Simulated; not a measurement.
# GeAsH₃ (quintet): correlated methods under varied settings

What do other methods and options give for GeAsH₃ (quintet) at this geometry, and how long do they take?

Method: the settings change from run to run; program: unnamed code, Gaussian basis.

24 further runs of the same task are left out: 11 that didn't finish, 13 set aside as unsound or not needed.

## 1. The geometry

The geometry is a PBE0/def2-TZVP stationary point (not a proven minimum) of the parent state, kept for this charge and spin. No spin-orbit coupling is included. The filled d shell of Ge, As may be among the frozen orbitals whatever the setting's name suggests; the logs give the count.

5 atoms, charge 0, spin multiplicity 5.

Atoms are counted from 1 here; the program's logs count them from 0.

Bond lengths: Ge1–As2 2.414 Å, Ge1–H3 1.557 Å, As2–H4 1.522 Å, As2–H5 1.522 Å. Angles: As2–Ge1–H3 114.2°, Ge1–As2–H4 97.6°, Ge1–As2–H5 97.6°, H4–As2–H5 92.8°.

## 2. CCSDT on ROHF/6-31G

in.yaml

```yaml
crystal:
  periodic: [false, false, false]
  atoms:
    - {symbol: Ge, position_ang: [0.000000, 0.064628, 1.230152]}
    - {symbol: As, position_ang: [0.000000, -0.070415, -1.180173]}
    - {symbol: H, position_ang: [0.000000, -1.317769, 1.946080]}
    - {symbol: H, position_ang: [1.101747, 0.947133, -1.438211]}
    - {symbol: H, position_ang: [-1.101747, 0.947133, -1.438211]}
basis:
  gaussian: {orbitals: 6-31G}
magnetization: {spin_polarized: false, initial_magnetization: 4}
hamiltonian: {pseudopotentials: {relativity: scalar}}
correlation: {method: ccsdt, electrons: outside_noble_gas}
scf: {omitted_lower_state_checks: [cluster_reference]}
```

The run is started by

```console
dft run in.yaml --threads 1 --pin off --events-out ev --progress --plain --max-ram 2393MiB
```

What it wrote:

```text
Functional definition: HF
  name "HF"
  cite "Fock, Z. Phys. 61, 126 (1930) doi:10.1007/BF01340294"
  parent pbe
  exchange = exact_x
  correlation = 0
these checks for a lower state are left out or cut short: cluster_reference
1076 factors; integrals over basis functions are off by at most 1.1e-7 eV
mean field evaluation 1: about -118298.5276 eV, gradient 1.2e1 eV
mean field evaluation 2: about -118298.6523 eV, gradient 1.2e1 eV
mean field evaluation 4: about -118299.8670 eV, gradient 1.9e0 eV
mean field evaluation 8: about -118299.9344 eV, gradient 4.3e-1 eV
mean field evaluation 16: about -118299.9443 eV, gradient 1.9e-6 eV
mean field evaluation 32: about -118299.3855 eV, gradient 1.2e0 eV
mean field evaluation 64: about -118299.2759 eV, gradient 2.2e-6 eV
mean field -118299.94431730 eV, -4347.4427670784 hartree, gradient 1.9e-6 eV, S^2 6.000000; 8 other end points of the search recorded, 0 dependent functions left out
28 core orbitals not correlated: weight in the atoms' cores, before any rotation towards them, 0.998 or more for the frozen orbitals, at most 0.001 for the correlated occupied ones
reference -118299.94431730 eV, -4347.4427670784 hartree; 8, 4 occupied and 28, 32 virtual orbitals, 1076 factors
second order -2.22779340 eV of doubles, -0.03819982 eV of singles
cycle   1  -2.78935221 eV  change   -5.2e-1 eV  update   7.3e-2
cycle   2  -3.13677120 eV  change   -3.5e-1 eV  update   3.8e-2
cycle   3  -3.16407955 eV  change   -2.7e-2 eV  update   1.6e-2
cycle   4  -3.17488069 eV  change   -1.1e-2 eV  update   1.1e-2
cycle   5  -3.18134921 eV  change   -6.5e-3 eV  update   6.7e-3
cycle   6  -3.18169565 eV  change   -3.5e-4 eV  update   3.7e-3
cycle   7  -3.18319377 eV  change   -1.5e-3 eV  update   2.2e-3
cycle   8  -3.18423734 eV  change   -1.0e-3 eV  update   1.2e-3
cycle   9  -3.18375948 eV  change    4.8e-4 eV  update   6.7e-4
cycle  10  -3.18376947 eV  change   -1.0e-5 eV  update   4.2e-4
cycle  11  -3.18382881 eV  change   -5.9e-5 eV  update   2.9e-4
cycle  12  -3.18396013 eV  change   -1.3e-4 eV  update   1.7e-4
cycle  13  -3.18398729 eV  change   -2.7e-5 eV  update   1.1e-4
cycle  14  -3.18390676 eV  change    8.1e-5 eV  update   7.2e-5
cycle  15  -3.18386405 eV  change    4.3e-5 eV  update   4.7e-5
cycle  16  -3.18387609 eV  change   -1.2e-5 eV  update   3.1e-5
cycle  17  -3.18389500 eV  change   -1.9e-5 eV  update   2.0e-5
cycle  18  -3.18389674 eV  change   -1.7e-6 eV  update   1.3e-5
cycle  19  -3.18388899 eV  change    7.8e-6 eV  update   8.3e-6
cycle  20  -3.18388309 eV  change    5.9e-6 eV  update   5.6e-6
cycle  21  -3.18388206 eV  change    1.0e-6 eV  update   3.3e-6
cycle  22  -3.18388248 eV  change   -4.2e-7 eV  update   2.1e-6
cycle  23  -3.18388234 eV  change    1.4e-7 eV  update   1.5e-6
cycle  24  -3.18388166 eV  change    6.8e-7 eV  update   1.1e-6
Total energy: -118303.12819895 eV, -4347.5597725711 hartree
Relativity: scalar
Checks for a lower state left out: cluster_reference
```

It took 19 s on 1 thread of Arm Neoverse V1, shared host.

From the report: correlation -3.1839 eV; T1 0.030; largest double amplitude 0.05.

## 3. CCSD on ROHF/def2-mTZVP

Edit in.yaml of step 2 so:

```diff
@@ -9,6 +9,4 @@
 basis:
-  gaussian: {orbitals: 6-31G}
+  gaussian: {orbitals: def2-mTZVP}
 magnetization: {spin_polarized: false, initial_magnetization: 4}
-hamiltonian: {pseudopotentials: {relativity: scalar}}
-correlation: {method: ccsdt, electrons: outside_noble_gas}
-scf: {omitted_lower_state_checks: [cluster_reference]}
+correlation: {method: ccsd, electrons: outside_noble_gas}
```

Same command.

What it wrote:

```text
Functional definition: HF
  name "HF"
  cite "Fock, Z. Phys. 61, 126 (1930) doi:10.1007/BF01340294"
  parent pbe
  exchange = exact_x
  correlation = 0
822 factors; integrals over basis functions are off by at most 7.1e-4 eV
mean field evaluation 1: about -117307.8171 eV, gradient 1.1e1 eV
mean field evaluation 2: about -117307.8177 eV, gradient 1.1e1 eV
mean field evaluation 4: about -117309.1832 eV, gradient 2.7e0 eV
mean field evaluation 8: about -117309.4558 eV, gradient 2.8e-1 eV
mean field evaluation 16: about -117309.1826 eV, gradient 2.7e0 eV
mean field evaluation 32: about -117309.1808 eV, gradient 4.7e0 eV
mean field evaluation 64: about -117309.4400 eV, gradient 1.5e0 eV
mean field evaluation 96: about -117308.4999 eV, gradient 2.7e0 eV
mean field evaluation 128: about -117307.6246 eV, gradient 1.6e-1 eV
mean field evaluation 160: about -117306.3398 eV, gradient 2.0e-2 eV
mean field evaluation 192: about -117307.6257 eV, gradient 6.7e0 eV
mean field evaluation 224: about -117307.8294 eV, gradient 6.3e0 eV
mean field evaluation 256: about -117305.9154 eV, gradient 4.3e-1 eV
mean field -117309.46098960 eV, -4311.0431761591 hartree, gradient 2.7e-6 eV, S^2 6.000000; 13 other end points of the search recorded, 0 dependent functions left out
mean field evaluation 288: about -117309.6179 eV, gradient 2.5e-3 eV
mean field evaluation 320: about -117309.6143 eV, gradient 2.6e-1 eV
determinant -117309.46098960 eV, -4311.0431761591 hartree, with singles and doubles -117314.61841819 eV, -4311.2327081639 hartree
determinant -117309.35558932 eV, -4311.0393027704 hartree, with singles and doubles -117314.31910918 eV, -4311.2217087609 hartree
determinant -117308.52844959 eV, -4311.0089059461 hartree, with singles and doubles -117313.80166768 eV, -4311.2026931364 hartree
determinant -117307.62641335 eV, -4310.9757567255 hartree, with singles and doubles -117313.26489272 eV, -4311.1829670207 hartree
determinant -117307.00665160 eV, -4310.9529809013 hartree, with singles and doubles -117312.58263267 eV, -4311.1578944262 hartree
determinant -117306.33925503 eV, -4310.9284545297 hartree, with singles and doubles -117312.34462746 eV, -4311.1491478960 hartree
determinant -117309.46098960 eV, -4311.0431761591 hartree, with singles and doubles -117314.62760336 eV, -4311.2330457129 hartree
determinant -117309.35558932 eV, -4311.0393027704 hartree, with singles and doubles -117314.31542561 eV, -4311.2215733922 hartree
28 core orbitals not correlated: weight in the atoms' cores, before any rotation towards them, 1.000 or more for the frozen orbitals, at most 0.000 for the correlated occupied ones
reference -117309.46098960 eV, -4311.0431761591 hartree; 8, 4 occupied and 45, 49 virtual orbitals, 822 factors
second order -4.06402015 eV of doubles, -0.07562188 eV of singles
cycle   1  -5.16661428 eV  change   -5.2e-7 eV  update   3.4e-6
Total energy: -117314.62760388 eV, -4311.2330457319 hartree
```

It took 37 s on 1 thread of Arm Neoverse V1, shared host.

From the report: correlation -5.1666 eV; T1 0.045; largest double amplitude 0.04.

## 4. CCSD on ROHF/def2-SVP

Edit in.yaml of step 3 so:

```diff
@@ -9,3 +9,3 @@
 basis:
-  gaussian: {orbitals: def2-mTZVP}
+  gaussian: {orbitals: def2-SVP}
 magnetization: {spin_polarized: false, initial_magnetization: 4}
```

Same command.

What it wrote:

```text
Functional definition: HF
  name "HF"
  cite "Fock, Z. Phys. 61, 126 (1930) doi:10.1007/BF01340294"
  parent pbe
  exchange = exact_x
  correlation = 0
785 factors; integrals over basis functions are off by at most 1.3e-3 eV
mean field evaluation 1: about -117293.2874 eV, gradient 1.1e1 eV
mean field evaluation 2: about -117293.3107 eV, gradient 1.1e1 eV
mean field evaluation 4: about -117294.6780 eV, gradient 2.5e0 eV
mean field evaluation 8: about -117294.8903 eV, gradient 5.8e-1 eV
mean field evaluation 16: about -117294.9201 eV, gradient 2.3e-5 eV
mean field evaluation 32: about -117293.5124 eV, gradient 1.0e1 eV
mean field evaluation 64: about -117294.9130 eV, gradient 7.0e-1 eV
mean field evaluation 96: about -117292.2489 eV, gradient 8.8e0 eV
mean field evaluation 128: about -117293.8274 eV, gradient 3.4e-2 eV
mean field evaluation 160: about -117293.6822 eV, gradient 2.5e-1 eV
mean field evaluation 192: about -117293.6864 eV, gradient 1.1e-1 eV
mean field evaluation 224: about -117293.1749 eV, gradient 1.3e0 eV
mean field evaluation 256: about -117291.8681 eV, gradient 3.1e-1 eV
mean field evaluation 288: about -117289.1940 eV, gradient 1.4e1 eV
mean field evaluation 320: about -117294.9201 eV, gradient 9.5e-3 eV
mean field evaluation 352: about -117292.0089 eV, gradient 6.6e0 eV
mean field evaluation 384: about -117291.8662 eV, gradient 1.9e-4 eV
mean field -117294.92011232 eV, -4310.5088087753 hartree, gradient 3.0e-6 eV, S^2 6.000000; 14 other end points of the search recorded, 0 dependent functions left out
mean field evaluation 416: about -117294.9107 eV, gradient 9.7e-1 eV
determinant -117294.92011232 eV, -4310.5088087753 hartree, with singles and doubles -117300.52587929 eV, -4310.7148169119 hartree
determinant -117294.84069824 eV, -4310.5058903619 hartree, with singles and doubles -117300.33622228 eV, -4310.7078471453 hartree
determinant -117293.82753842 eV, -4310.4686574252 hartree, with singles and doubles -117299.62151559 eV, -4310.6815821589 hartree
determinant -117293.11422623 eV, -4310.4424436857 hartree, with singles and doubles -117299.14707007 eV, -4310.6641466074 hartree
determinant -117291.86617508 eV, -4310.3965786518 hartree, with singles and doubles -117298.16836217 eV, -4310.6281797557 hartree
determinant -117294.92011232 eV, -4310.5088087753 hartree, with singles and doubles -117300.53717084 eV, -4310.7152318687 hartree
determinant -117294.84069824 eV, -4310.5058903619 hartree, with singles and doubles -117300.33789610 eV, -4310.7079086571 hartree
28 core orbitals not correlated: weight in the atoms' cores, before any rotation towards them, 1.000 or more for the frozen orbitals, at most 0.000 for the correlated occupied ones
reference -117294.92011232 eV, -4310.5088087753 hartree; 8, 4 occupied and 43, 47 virtual orbitals, 785 factors
second order -4.48002032 eV of doubles, -0.07457438 eV of singles
cycle   1  -5.61705744 eV  change    1.1e-6 eV  update   3.7e-6
Total energy: -117300.53716976 eV, -4310.7152318289 hartree
```

Wall time 47 s (1 thread of Arm Neoverse V1, shared host).

From the report: correlation -5.6171 eV; T1 0.041; largest double amplitude 0.04.

## 5. HF/cc-pVDZ

Edit in.yaml of step 4 so:

```diff
@@ -9,4 +9,6 @@
 basis:
-  gaussian: {orbitals: def2-SVP}
-magnetization: {spin_polarized: false, initial_magnetization: 4}
-correlation: {method: ccsd, electrons: outside_noble_gas}
+  gaussian: {orbitals: cc-pVDZ}
+magnetization: {spin_polarized: true, initial_magnetization: 4}
+hamiltonian: {xc: hf}
+scf: {lower_state_search: full}
+output: {orbitals: {seedname: orbitals}}
```

Launched as before.

What it wrote:

```text
Functional definition: HF
  name "HF"
  cite "Fock, Z. Phys. 61, 126 (1930) doi:10.1007/BF01340294"
  parent pbe
  exchange = exact_x
  correlation = 0
786 factors; integrals over basis functions are off by at most 1.2e-3 eV
mean field evaluation 1: about -117306.4925 eV, gradient 9.4e0 eV
mean field evaluation 2: about -117306.4976 eV, gradient 9.4e0 eV
mean field evaluation 4: about -117307.9148 eV, gradient 1.9e0 eV
mean field evaluation 8: about -117308.1965 eV, gradient 2.5e-1 eV
mean field evaluation 16: about -117308.2072 eV, gradient 1.4e-5 eV
mean field evaluation 32: about -117308.0095 eV, gradient 8.2e-1 eV
mean field evaluation 64: about -117308.1890 eV, gradient 4.3e-1 eV
mean field evaluation 96: about -117307.6892 eV, gradient 1.2e0 eV
mean field evaluation 128: about -117251.2342 eV, gradient 1.4e2 eV
mean field evaluation 160: about -117308.1427 eV, gradient 6.6e-1 eV
mean field evaluation 192: about -117304.7141 eV, gradient 5.3e-1 eV
mean field -117308.20721050 eV, -4310.9971006273 hartree, gradient 1.4e-5 eV, S^2 6.017626; 7 other end points of the search recorded, 0 dependent functions left out
reference -117308.20721050 eV, -4310.9971006273 hartree; 36, 32 occupied and 33, 37 virtual orbitals, 786 factors
Total energy: -117308.20721050 eV, -4310.9971006273 hartree
```

Run time: 14 s. Hardware: 1 thread of Arm Neoverse V1, shared host.

From the report: ⟨S²⟩ of the determinant 6.018 (pure quintet: 6.00).

## 6. CASSCF(8,6)/cc-pVDZ

Edit in.yaml of step 5 so:

```diff
@@ -10,5 +10,5 @@
   gaussian: {orbitals: cc-pVDZ}
-magnetization: {spin_polarized: true, initial_magnetization: 4}
-hamiltonian: {xc: hf}
-scf: {lower_state_search: full}
-output: {orbitals: {seedname: orbitals}}
+magnetization: {spin_polarized: false, initial_magnetization: 4}
+correlation: {active_space: {window: {electrons: 8, orbitals: 6}, states: [{multiplicity: 5, weights: [1, 1]}]}}
+accuracy: high
+output: {forces: true}
```

The command is unchanged.

What it wrote:

```text
Functional definition: HF
  name "HF"
  cite "Fock, Z. Phys. 61, 126 (1930) doi:10.1007/BF01340294"
  parent pbe
  exchange = exact_x
  correlation = 0
1483 factors; integrals over basis functions are off by at most 4.5e-9 eV
mean field evaluation 1: about -117306.4793 eV, gradient 1.0e1 eV
mean field evaluation 2: about -117306.4975 eV, gradient 1.0e1 eV
mean field evaluation 4: about -117307.8602 eV, gradient 2.0e0 eV
mean field evaluation 8: about -117308.0565 eV, gradient 1.9e-1 eV
mean field evaluation 16: about -117308.0597 eV, gradient 2.9e-8 eV
mean field evaluation 32: about -117308.0592 eV, gradient 9.2e-2 eV
mean field -117308.05969853 eV, -4310.9916796623 hartree, gradient 3.0e-8 eV, S^2 6.000000; 8 other end points of the search recorded, 0 dependent functions left out
reference -117308.05969853 eV, -4310.9916796623 hartree; 36, 32 occupied and 33, 37 virtual orbitals, 1483 factors
state -117307.96675164 eV, -4310.9882639269 hartree
state -117306.25824960 eV, -4310.9254776351 hartree
the calculation of the forces begins
Total energy: -117307.11250062 eV, -4310.9568707810 hartree
Atom 0 at     0.000000     0.064628     1.230152 Å, force    -0.000000    -0.145032     5.648164 eV/Å
Atom 1 at     0.000000    -0.070415    -1.180173 Å, force     0.000000     1.428653    -6.325713 eV/Å
Atom 2 at     0.000000    -1.317769     1.946080 Å, force     0.000000     0.055618     0.566165 eV/Å
Atom 3 at     1.101747     0.947133    -1.438211 Å, force     0.275457    -0.669620     0.055692 eV/Å
Atom 4 at    -1.101747     0.947133    -1.438211 Å, force    -0.275457    -0.669620     0.055692 eV/Å
Dipole moment:     0.000000     0.071654    -0.489581 e Å
```

It took 47 s on 1 thread of Arm Neoverse V1, shared host; peak memory 0.36 GiB.

From the report: 15 determinants; active occupations (of the averaged states) 2.00, 1.50, 1.50, 1.00, 1.00, 1.00.

## 7. All runs side by side

```csv
level,correlated,functions,energy (eV),time
CCSDT on ROHF/6-31G (relativity set),outside noble gas,64,-118303.1282,19 s
CCSD on ROHF/def2-mTZVP,outside noble gas,81,-117314.6276,37 s
CCSD on ROHF/def2-SVP,outside noble gas,79,-117300.5372,47 s
HF/cc-pVDZ,,69,-117308.2072,14 s
"CASSCF(8,6)/cc-pVDZ (mean of several states)",,69,-117307.1125,47 s
```

## 8. Results

| quantity | value |
| --- | --- |
| runs | 5 |
| quickest | HF/cc-pVDZ, 14 s |
| slowest | CCSD on ROHF/def2-SVP, 47 s |

What this shows: Total energies in different bases, with other cores or another treatment of relativity can't be set against each other. CCSD on ROHF/def2-SVP took 3 times as long as HF/cc-pVDZ; the jobs differ in more than the method.
